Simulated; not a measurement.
CuO2: convergence with smearing width

Input of the first run (smearing width 0.3 eV); the others differ in this setting and in those tied to it:

File input.yaml:

```yaml
crystal:
  lattice:
    - [1.412615, -5.210747, 0.0]
    - [1.412615, 5.210747, 0.0]
    - [0.0, 0.0, 4.343424]
  atoms:
    - { symbol: Cu, position: [0.167253, 0.832747, 0.75] }
    - { symbol: Cu, position: [0.832747, 0.167253, 0.25] }
    - { symbol: O, position: [0.78897, 0.21103, 0.75] }
    - { symbol: O, position: [0.21103, 0.78897, 0.25] }
    - { symbol: O, position: [0.551486, 0.448514, 0.75] }
    - { symbol: O, position: [0.448514, 0.551486, 0.25] }
hamiltonian:
  xc: pbe
  pseudopotentials: { kind: paw }
kpoints:
  mp_grid: { grid: [8, 8, 5] }
scf:
  occupations: { method: cold, width: 0.3 }
output:
  forces: true
  stress: true
  eigenvalues: true
```

Potentials or basis: built-in PAW.

Command:

```console
$ dft run input.yaml --threads 2 --pin off --max-ram 5632MiB --backend cpu --events-out ev --progress --plain --runs-dir out
```

The cell comes from a database or a generator and needn't be the stable form of this composition.

Hardware: 2 threads of Arm Neoverse V1 (shared host).

Task: The values tried are 0.3 eV, 0.2 eV, 0.15 eV, 0.1 eV, 0.05 eV, 0.025 eV, 0.01 eV, 0.005 eV, loosest first. From which on does the largest force stay within 0.005 eV/Å of the tightest run that finished?

Result: From 0.01 eV on.

| smearing width | energy less the tightest run, at zero smearing (meV/atom) | pressure (GPa) | largest force (eV/Å) | SCF cycles | CPU time (s) | peak memory (GiB) |
| --- | --- | --- | --- | --- | --- | --- |
| 0.3 eV | -2.19 | -1.66 | 0.272 | 8 | 8.5 | 0.41 |
| 0.2 eV | -0.19 | -1.65 | 0.273 | 9 | 8.8 | 0.41 |
| 0.15 eV | 0.25 | -1.67 | 0.278 | 9 | 8.7 | 0.41 |
| 0.1 eV | 0.31 | -1.69 | 0.284 | 9 | 8.8 | 0.41 |
| 0.05 eV | 0.05 | -1.70 | 0.290 | 9 | 8.7 | 0.41 |
| 0.025 eV | -0.02 | -1.69 | 0.285 | 9 | 8.5 | 0.41 |
| 0.01 eV | -0.01 | -1.69 | 0.278 | 9 | 9.2 | 0.41 |
| 0.005 eV | 0.00 | -1.69 | 0.276 | 10 | 9.7 | 0.41 |

Against the tightest run, the energy stays within 1 meV/atom from 0.2 eV on; the pressure stays within 0.1 GPa from 0.3 eV on. Narrower smearing needs a denser k mesh, so at a fixed mesh the narrowest width isn't the most accurate. The tightest run that finished is the yardstick and may itself not be fully converged.

Caveat, for the tightest run too: the pressure holds a Pulay correction of +0.8 GPa for the finite cutoff; the run has no spin polarisation; semilocal functionals often make such compounds metallic where correlation or magnetic order opens a gap, which also shifts bond lengths.
